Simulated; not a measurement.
# ScPd: response to strain

Aim: deform ScPd (zz strain of +2 %) and compute stress, forces and field gradients with LAPW, PAW and all-electron datasets made for the crystal.

Computed with an electronic-structure code (DFT PBEsol, scalar-relativistic, unless a step's input says otherwise).

## 1. The structure to begin with

The structure is cubic, space group Pm-3m (No. 221). Conventional cell: a = 3.283 Å, b = 3.283 Å, c = 3.283 Å, α = 90.00°, β = 90.00°, γ = 90.00°. Sc (site symmetry m-3m) has 8 Pd at 2.84 Å as nearest neighbours. Around Pd (site symmetry m-3m) lie 8 Sc at 2.84 Å.

Coordinates:

```cif
data_structure
_symmetry_space_group_name_H-M 'Pm-3m'
_symmetry_Int_Tables_number 221
_cell_length_a 3.2830
_cell_length_b 3.2830
_cell_length_c 3.2830
_cell_angle_alpha 90.000
_cell_angle_beta 90.000
_cell_angle_gamma 90.000
_cell_volume 35.38
loop_
_atom_site_label
_atom_site_type_symbol
_atom_site_symmetry_multiplicity
_atom_site_Wyckoff_symbol
_atom_site_fract_x
_atom_site_fract_y
_atom_site_fract_z
_atom_site_occupancy
Sc1 Sc 1 b 0.50000 0.50000 0.50000 1
Pd1 Pd 1 a 0.00000 0.00000 0.00000 1
```

The file gives the conventional cell by its symmetry; the runs use the cell typed in the input.

Atoms are numbered in the order of the input: Sc1, Pd2.

## 2. After the deformation

Space group Pm-3m before, P4/mmm after.

## 3. LAPW, all electrons

Input file input.yaml:

```yaml
crystal:
  lattice:
    - [3.283, 0.0, 0.0]
    - [0.0, 3.283, 0.0]
    - [0.0, 0.0, 3.34866]
  atoms:
    - { symbol: Sc, position: [0.5, 0.5, 0.5] }
    - { symbol: Pd, position: [0.0, 0.0, 0.0] }
kpoints:
  mp_grid: { grid: [12, 12, 12] }
  band_path:
    path:
      - [0.0, 0.0, 0.0]
      - [0.0, 0.5, 0.0]
      - [0.5, 0.5, 0.0]
      - [0.0, 0.0, 0.0]
      - [0.0, 0.0, 0.5]
      - [0.0, 0.5, 0.5]
      - [0.5, 0.5, 0.5]
      - [0.0, 0.0, 0.5]
      - [0.0, 0.5, 0.0]
    npoints: 5
scf:
  occupations: { method: fermi_dirac, width: 0.05 }
hamiltonian:
  xc: pbesol
  pseudopotentials: { kind: all_electron, lapw: { basis_error: 0.00025 } }
output:
  forces: true
  stress: true
  eigenvalues: true
```

The run is started by

```console
> dft run input.yaml --threads 1 --pin off --max-ram 3072MiB --backend cpu --events-out ev --progress --plain --runs-dir out
```

The program printed, shortened:

```text
LAPW: plane waves up to 8.347 Å⁻¹, error target 2.5e-4 eV per atom; small_component_spin mean_spin; Sc in spheres of 1.395 Å, 17 of its electrons in bands, Dirac shells []; Pd in spheres of 1.467 Å, 28 of its electrons in bands, Dirac shells []
[...]
Pseudopotentials: kind: all_electron
Pseudopotential: Sc, LAPW, valence charge 17, Koelling and Harmon's equation, gaussian nucleus
Pseudopotential: Pd, LAPW, valence charge 28, Koelling and Harmon's equation, gaussian nucleus
Functional definition: PBEsol
[...]
Crystal: 2 atoms, lattice volume = 36.092 Å³
Basis set: ecut = 265.4594101950846 eV, 365 PW (Γ), exchange–correlation at level 2
Bands: 27, of which v1, the nominal top of the filled ones, is band 23 counted from 1 (22 counted from 0)
Symmetry: 16 space group operations
Space group: P4/mmm (ITA 123), of the structure as read, at distance tolerance 3.3e-5 Å
k-points: 196 of 1728
[...]
SCF iter   1: F=—  HF=-158017.431899 eV  |F-HF|=—  |Δ(HF+E_count)|=         —  Δρ=1.19e-1  dr2=9.40e0  ethr=2.09e-2  ⟨swp⟩=2.0  Hψ=33133  notcnv=0
[...]
the basis was enlarged: its passes take 100.1 KiB over the memory plan, 1 of 1 planned eigensolver slots
[...]
SCF iter  12: F=-158013.399777 eV  HF=-158013.399777 eV  |F-HF|=5.27e-8  |Δ(HF+E_count)|=   1.36e-8  Δρ=6.79e-6  dr2=1.66e-8  ethr=7.81e-10  ⟨swp⟩=2.0  Hψ=16066  notcnv=0
[...]
NSCF: frozen V_eff on 41 k-points
SCF converged after 12 iterations
Free energy (F): -158013.399777 eV
[...]
E sigma→0 (E₀):  -158013.393688 eV
Entropy (-TS):   -0.012178 eV (-6.089 meV/atom)
Fermi energy:    15.883041 eV
[...]
--- Forces (eV/Å), atoms counted from 1 ---
  atom   1  Sc    -0.00000000     0.00000000     0.00000000
  atom   2  Pd    -0.00000000     0.00000000     0.00000000
[...]
--- Stress (GPa, compression-positive) ---
       -3.428891       0.000000       0.000000
        0.000000      -3.428891       0.000000
        0.000000       0.000000      -4.829288
  P = ⅓ Tr σ = -3.8957 GPa (-38.957 kbar)
--- Band table (eV; the first three rows and the last of 196) ---
[...]
```

It took 70 s on 1 thread of Intel Xeon Platinum 8375C at 2.90GHz (Ice Lake), shared host; peak memory 0.83 GiB.

Result: pressure -3.90 GPa; no gap.

## 4. PAW with frozen cores

Input file input.yaml:

```yaml
crystal:
  lattice:
    - [3.283, 0.0, 0.0]
    - [0.0, 3.283, 0.0]
    - [0.0, 0.0, 3.34866]
  atoms:
    - { symbol: Sc, position: [0.5, 0.5, 0.5] }
    - { symbol: Pd, position: [0.0, 0.0, 0.0] }
kpoints:
  mp_grid: { grid: [12, 12, 12] }
scf:
  occupations: { method: fermi_dirac, width: 0.05 }
hamiltonian:
  xc: pbesol
  pseudopotentials: { kind: paw }
output:
  forces: true
  stress: true
  eigenvalues: true
  efg: { contact_densities: true }
  write_density: true
  write_potential: true
  elf: true
  volumetric_format: npy
```

The run is started by

```console
> dft run input.yaml --threads 1 --pin off --max-ram 3072MiB --backend cpu --events-out ev --progress --plain --runs-dir out
```

The program printed:

```text
Pd: output.efg is read without spin–orbit coupling, which moves field gradients at and beside such atoms by some per cent and up to a factor of two; PAW files take it under magnetization.noncollinear and magnetization.spin_orbit
Engine: dft
Pseudopotentials: kind: paw
Pseudopotential: Sc, paw, valence charge 11, recommended cutoff 420 eV (normal)
Pseudopotential: Pd, paw, valence charge 18, recommended cutoff 420 eV (normal)
Functional definition: PBEsol
  exchange = pbesol_x
  correlation = pbesol_c
Crystal: 2 atoms, lattice volume = 36.092 Å³
Basis set: ecut = 420 eV, 739 PW (Γ), exchange–correlation on 48×48×48 points (8 copies of the dense FFT grid, shifted against one another)
Bands: 19, of which v1, the nominal top of the filled ones, is band 15 counted from 1 (14 counted from 0)
Symmetry: 16 space group operations
Space group: P4/mmm (ITA 123), of the structure as read, at distance tolerance 3.3e-5 Å
k-points: 196 of 1728
Non-local potential: Sc, projectors of the file, l = 0: 3, l = 1: 2, l = 2: 3, l = 3: 1
Non-local potential: Pd, projectors of the file, l = 0: 2, l = 1: 2, l = 2: 2, l = 3: 1
PAW form: soft (Blöchl's): semilocal exchange-correlation on the pseudo side does not see the compensation charge
PAW frozen core: Sc, regenerated for the run's functional, and the local potential with it (the file was generated under x = pbe(κ = 0.804, μ = 0.2195149727645171), c = pbe(β = 0.06672455060314922))
PAW frozen core: Pd, regenerated for the run's functional, and the local potential with it (the file was generated under x = pbe(κ = 0.804, μ = 0.2195149727645171), c = pbe(β = 0.06672455060314922))
PAW one-centre angular grid: Sc, 590 points (default); XC on 64 Gauss nodes
PAW one-centre angular grid: Pd, 590 points (default); XC on 64 Gauss nodes
Initial density: superposition of atomic densities (neutral atoms: chi_scale 0, normalization atom), corrected by the library's trained network
Initial wavefunctions: pseudopotential atomic-orbital guess
Functional: x = pbesol(κ = 0.804, μ = 0.12345679012345678), c = pbesol(β = 0.046)
SCF iter   1: F=—  HF=-9019.805363 eV  |F-HF|=—  |Δ(HF+E_count)|=         —  Δρ=9.13e-3  dr2=3.16e-2  ethr=1.77e-3  ⟨swp⟩=4.6  Hψ=15183  notcnv=0
preconditioner: auto → none  [metal: Δε(μ)=0.002 eV  Ē_g=5.053 eV  σ=0.050 eV  W_gap=0.01  n_scr=6 (ndim 8)  ℏωp=22.3 eV  f_vac=0.000  D(μ)=1.52/eV (n_scr^D=18)  sad-step TF]
SCF iter   2: F=—  HF=-9019.800000 eV  |F-HF|=—  |Δ(HF+E_count)|=   5.36e-3  Δρ=3.84e-3  dr2=5.73e-3  ethr=1.09e-4  ⟨swp⟩=2.1  Hψ=6182  notcnv=0
SCF iter   3: F=—  HF=-9019.798701 eV  |F-HF|=—  |Δ(HF+E_count)|=   1.30e-3  Δρ=4.88e-4  dr2=7.19e-5  ethr=1.97e-5  ⟨swp⟩=2.0  Hψ=5768  notcnv=0
SCF iter   4: F=—  HF=-9019.798690 eV  |F-HF|=—  |Δ(HF+E_count)|=   1.03e-5  Δρ=5.04e-5  dr2=4.44e-7  ethr=2.48e-7  ⟨swp⟩=2.3  Hψ=5118  notcnv=0
iter 5 did not close the SCF: its close was put off for the readings that it lacked (scf_convergence_deferred on its scf_iter line)
SCF iter   5: F=-9019.798691 eV  HF=-9019.798691 eV  |F-HF|=1.93e-9  |Δ(HF+E_count)|=   2.43e-7  Δρ=1.10e-5  dr2=3.02e-8  ethr=1.53e-9  ⟨swp⟩=2.1  Hψ=6009  notcnv=0
SCF iter   6: F=-9019.798691 eV  HF=-9019.798691 eV  |F-HF|=9.84e-10  |Δ(HF+E_count)|=   7.65e-9  Δρ=1.74e-6  dr2=1.15e-9  ethr=1.04e-10  ⟨swp⟩=4.6  Hψ=19160  notcnv=0
SCF 1 converged in 6 iterations: F = -9019.798691 eV  dr2 = 1.15e-9
SCF converged after 6 iterations
Free energy (F): -9019.798691 eV
Harris-Foulkes:  -9019.798691 eV  (|F-HF|=9.84e-10)
Internal energy: -9019.786509 eV  (E = F + TS)
E sigma→0 (E₀):  -9019.792600 eV
Entropy (-TS):   -0.012181 eV (-6.091 meV/atom)
Fermi energy:    14.981527 eV
--- Per-component energies (eV) ---
  E_band       = -349.099493
  E_kinetic    = 775.461919
  E_local      = -2891.380659  (includes V_loc(G=0)·N_el)
  E_nonlocal   = 300.081470
  E_hartree    = 1126.460410
  E_xc         = -272.209809
  E_vxc        = -341.265172  (∫ρ·V_xc dr)
  E_paw        = -4616.093583  (= ΣΔE_a)
  E_vpaw       = -444.919701  (= ΣTr[D̂ρ^β])
  E_aug_tail   = 0.000229  (compensation charges beyond the density's cutoff)
  E_ewald      = -3442.538035
  E_core_change = 0.431549  (= ΣΔE_core)
  E_smearing   = -0.012181  (= −TS)
  E_closure    = -0.000000  (closes the sum)
  Σ components = -9019.798691   (vs F -9019.798691, Δ=0.00e0)
--- Forces (eV/Å), atoms counted from 1 ---
  atom   1  Sc     0.00000000     0.00000000     0.00000000
  atom   2  Pd    -0.00000000     0.00000000     0.00000000
  max |Σ_I F_I| component: 3.16e-30 eV/Å
--- Stress (GPa, compression-positive) ---
       -3.424438       0.000000       0.000000
        0.000000      -3.424438       0.000000
        0.000000       0.000000      -4.824005
  P = ⅓ Tr σ = -3.8910 GPa (-38.910 kbar)
--- PAW observables at the nuclei: V_zz in 10²¹ V/m², potentials from the cell's mean, atoms counted from 1 ---
  atom   1  Sc V_zz =    -0.077263   η = 0.0000   by run symmetry: allowed
            electrostatic potential = -2374.180312 V   contact ρ = 48431.711729 e/Å³
  atom   2  Pd V_zz =    +0.297182   η = 0.0000   by run symmetry: allowed
            electrostatic potential = -7249.228489 V   contact ρ = 864383.668876 e/Å³
--- Band table (eV; the first three rows and the last of 196) ---
  k-point 0: bands = ["-69.8079", "-35.5429", "-35.5343", "-35.5343", "-34.7053", "-13.3282", "-13.3135", "-13.3135", "8.2674", "10.3956", "10.4097", "12.1636", "12.1636", "12.2435", "16.0675", "16.1884", "18.1827", "18.1827", "18.1952"]
  k-point 1: bands = ["-69.8079", "-35.5458", "-35.5341", "-35.5341", "-34.7029", "-13.3408", "-13.3129", "-13.3129", "8.3821", "10.4469", "10.4561", "12.1475", "12.1475", "12.2590", "16.0022", "16.1936", "17.9951", "17.9951", "18.1657"]
  k-point 2: bands = ["-69.8077", "-35.5535", "-35.5338", "-35.5338", "-34.6962", "-13.3752", "-13.3111", "-13.3111", "8.7158", "10.5528", "10.6278", "12.1042", "12.1042", "12.3021", "15.8197", "16.1657", "17.5664", "17.5664", "18.0846"]
  k-point 195: bands = ["-69.8041", "-35.5606", "-35.5588", "-35.5588", "-34.6523", "-13.4866", "-13.4866", "-13.4625", "11.0475", "11.0903", "11.0903", "13.0453", "13.1156", "13.8383", "13.9159", "13.9159", "18.5316", "18.6170", "20.4760"]
```

It took 8.5 s on 1 thread of Intel Xeon Platinum 8375C at 2.90GHz (Ice Lake), shared host; peak memory 0.48 GiB.

Result: pressure -3.89 GPa; no gap; Vzz Sc1 -0.08 (η = 0.00), Pd2 0.30 (η = 0.00) (10²¹ V/m²).

Density in a lattice plane of the grid's cell (edges 3.28 and 3.35 Å, at 0.000 of the third edge), which holds Pd.

Values in e/Å³, 12 rows by 12 columns:
```
12.19 10.19  5.27  1.44  0.44  0.22  0.18  0.22  0.44  1.44  5.27 10.19
 6.70  5.11  2.30  0.75  0.32  0.19  0.17  0.19  0.32  0.75  2.30  5.11
 1.74  1.33  0.73  0.38  0.23  0.16  0.15  0.16  0.23  0.38  0.73  1.33
 0.46  0.41  0.31  0.22  0.17  0.14  0.13  0.14  0.17  0.22  0.31  0.41
 0.21  0.21  0.19  0.16  0.13  0.12  0.11  0.12  0.13  0.16  0.19  0.21
 0.18  0.17  0.16  0.14  0.13  0.11  0.10  0.11  0.13  0.14  0.16  0.17
 0.21  0.21  0.19  0.16  0.13  0.12  0.11  0.12  0.13  0.16  0.19  0.21
 0.46  0.41  0.31  0.22  0.17  0.14  0.13  0.14  0.17  0.22  0.31  0.41
 1.74  1.33  0.73  0.38  0.23  0.16  0.15  0.16  0.23  0.38  0.73  1.33
 6.70  5.11  2.30  0.75  0.32  0.19  0.17  0.19  0.32  0.75  2.30  5.11
12.19 10.19  5.27  1.44  0.44  0.22  0.18  0.22  0.44  1.44  5.27 10.19
13.98 12.27  6.96  1.91  0.50  0.23  0.19  0.23  0.50  1.91  6.96 12.27
```
Columns run along the first of these edges and rows up along the second, over one cell in 12 and 12 even steps from the bottom left corner. Atoms in the plane (fractional): Pd at (0.00, 0.00).

ELF in the same plane.

Values, 12 rows by 12 columns:
```
0.38 0.46 0.52 0.39 0.25 0.27 0.31 0.27 0.25 0.39 0.52 0.46
0.52 0.52 0.45 0.31 0.26 0.32 0.34 0.32 0.26 0.31 0.45 0.52
0.41 0.38 0.31 0.27 0.31 0.35 0.35 0.35 0.31 0.27 0.31 0.38
0.25 0.25 0.27 0.31 0.34 0.31 0.29 0.31 0.34 0.31 0.27 0.25
0.26 0.28 0.32 0.35 0.31 0.23 0.19 0.23 0.31 0.35 0.32 0.28
0.30 0.32 0.35 0.35 0.28 0.19 0.16 0.19 0.28 0.35 0.35 0.32
0.26 0.28 0.32 0.35 0.31 0.23 0.19 0.23 0.31 0.35 0.32 0.28
0.25 0.25 0.27 0.31 0.34 0.31 0.29 0.31 0.34 0.31 0.27 0.25
0.41 0.38 0.31 0.27 0.31 0.35 0.35 0.35 0.31 0.27 0.31 0.38
0.52 0.52 0.45 0.31 0.26 0.32 0.34 0.32 0.26 0.31 0.45 0.52
0.38 0.46 0.52 0.39 0.25 0.27 0.31 0.27 0.25 0.39 0.52 0.46
0.24 0.38 0.52 0.42 0.25 0.25 0.29 0.25 0.25 0.42 0.52 0.38
```
Columns run along the first of these edges and rows up along the second, over one cell in 12 and 12 even steps from the bottom left corner. Atoms in the plane (fractional): Pd at (0.00, 0.00).

Both are smooth fields of the valence electrons: close to the nuclei they are not physical.

## 5. All-electron PAW on datasets made for the crystal

Edit input.yaml of step 4 so:

```diff
@@ -14,3 +14,3 @@
   xc: pbesol
-  pseudopotentials: { kind: paw }
+  pseudopotentials: { kind: all_electron, datasets: crystal }
 output:
@@ -20,5 +20 @@
   efg: { contact_densities: true }
-  write_density: true
-  write_potential: true
-  elf: true
-  volumetric_format: npy
```

The run is started by

```console
> dft run input.yaml --threads 1 --pin off --max-ram 3072MiB --backend cpu --events-out ev --progress --plain --runs-dir out
```

The program printed, shortened:

```text
[...]
band count auto-derived: 21 (N_el = 29.0; filled up to band 15; 19 by the electrons, moments and atoms)
Pd: output.efg is read without spin–orbit coupling, which moves field gradients at and beside such atoms by some per cent and up to a factor of two; PAW files take it under magnetization.noncollinear and magnetization.spin_orbit
[...]
Pseudopotentials: kind: all_electron
Pseudopotential: Sc, paw, valence charge 11, recommended cutoff 260 eV (normal), Koelling and Harmon's equation, gaussian nucleus
Pseudopotential: Pd, paw, valence charge 18, recommended cutoff 260 eV (normal), Koelling and Harmon's equation, gaussian nucleus
Functional definition: PBEsol
[...]
Crystal: 2 atoms, lattice volume = 36.092 Å³
Basis set: ecut = 260 eV, 341 PW (Γ), exchange–correlation on 36×36×36 points (8 copies of the dense FFT grid, shifted against one another)
[...]
  atom   1  Sc     0.00000000     0.00000000     0.00000000
  atom   2  Pd    -0.00000000    -0.00000000     0.00000000
[...]
--- Stress (GPa, compression-positive) ---
       -3.427097       0.000000       0.000000
        0.000000      -3.427097       0.000000
        0.000000       0.000000      -4.827068
  P = ⅓ Tr σ = -3.8938 GPa (-38.938 kbar)
--- PAW observables at the nuclei: V_zz in 10²¹ V/m², potentials from the cell's mean, atoms counted from 1 ---
  atom   1  Sc V_zz =    -0.076479   η = 0.0000   by run symmetry: allowed
            electrostatic potential = -2372.743127 V   contact ρ = 48477.069269 e/Å³
  atom   2  Pd V_zz =    +0.291142   η = 0.0000   by run symmetry: allowed
            electrostatic potential = -7247.441657 V   contact ρ = 864385.822707 e/Å³
--- Band table (eV; the first three rows and the last of 196) ---
  k-point 0: bands = ["-68.8940", "-34.6332", "-34.6248", "-34.6248", "-33.8058", "-12.4265", "-12.4119", "-12.4119", "9.1683", "11.2945", "11.3086", "13.0647", "13.0647", "13.1445", "16.9691", "17.0900", "19.0832", "19.0832", "19.0958"]
[...]
```

It took 26 s on 1 thread of Intel Xeon Platinum 8375C at 2.90GHz (Ice Lake), shared host; peak memory 0.7 GiB.

This run gives: pressure -3.89 GPa; no gap; Vzz Sc1 -0.08 (η = 0.00), Pd2 0.29 (η = 0.00) (10²¹ V/m²).

## 6. Stress and forces compared

Stress (GPa, compression positive):

| method | xx | yy | zz | yz | xz | xy |
| --- | --- | --- | --- | --- | --- | --- |
| LAPW | -3.43 | -3.43 | -4.83 | 0.00 | 0.00 | 0.00 |
| PAW | -3.42 | -3.42 | -4.82 | 0.00 | 0.00 | 0.00 |
| crystal datasets | -3.43 | -3.43 | -4.83 | 0.00 | 0.00 | 0.00 |

| method | pressure (GPa) | Vzz Sc1 (10²¹ V/m²) | Vzz Pd2 (10²¹ V/m²) | SCF cycles, all passes |
| --- | --- | --- | --- | --- |
| LAPW | -3.90 | – | – | 12 |
| PAW | -3.89 | -0.08 | 0.30 | 6 |
| crystal datasets | -3.89 | -0.08 | 0.29 | 9 |

## 7. What came out

| quantity | value |
| --- | --- |
| pressure | LAPW -3.90, PAW -3.89, crystal datasets -3.89 GPa |
| largest shear or deviatoric stress (LAPW) | 0.93 GPa |

The largest part of the stress beyond the pressure is 0.93 GPa in size, in the zz component; the atoms are carried along and not relaxed. No run of the undeformed cell stands beside it, so the pressure holds what the given cell had before the change. PAW: stress within 0.01 GPa of LAPW. Crystal datasets: stress within 0.01 GPa of LAPW.
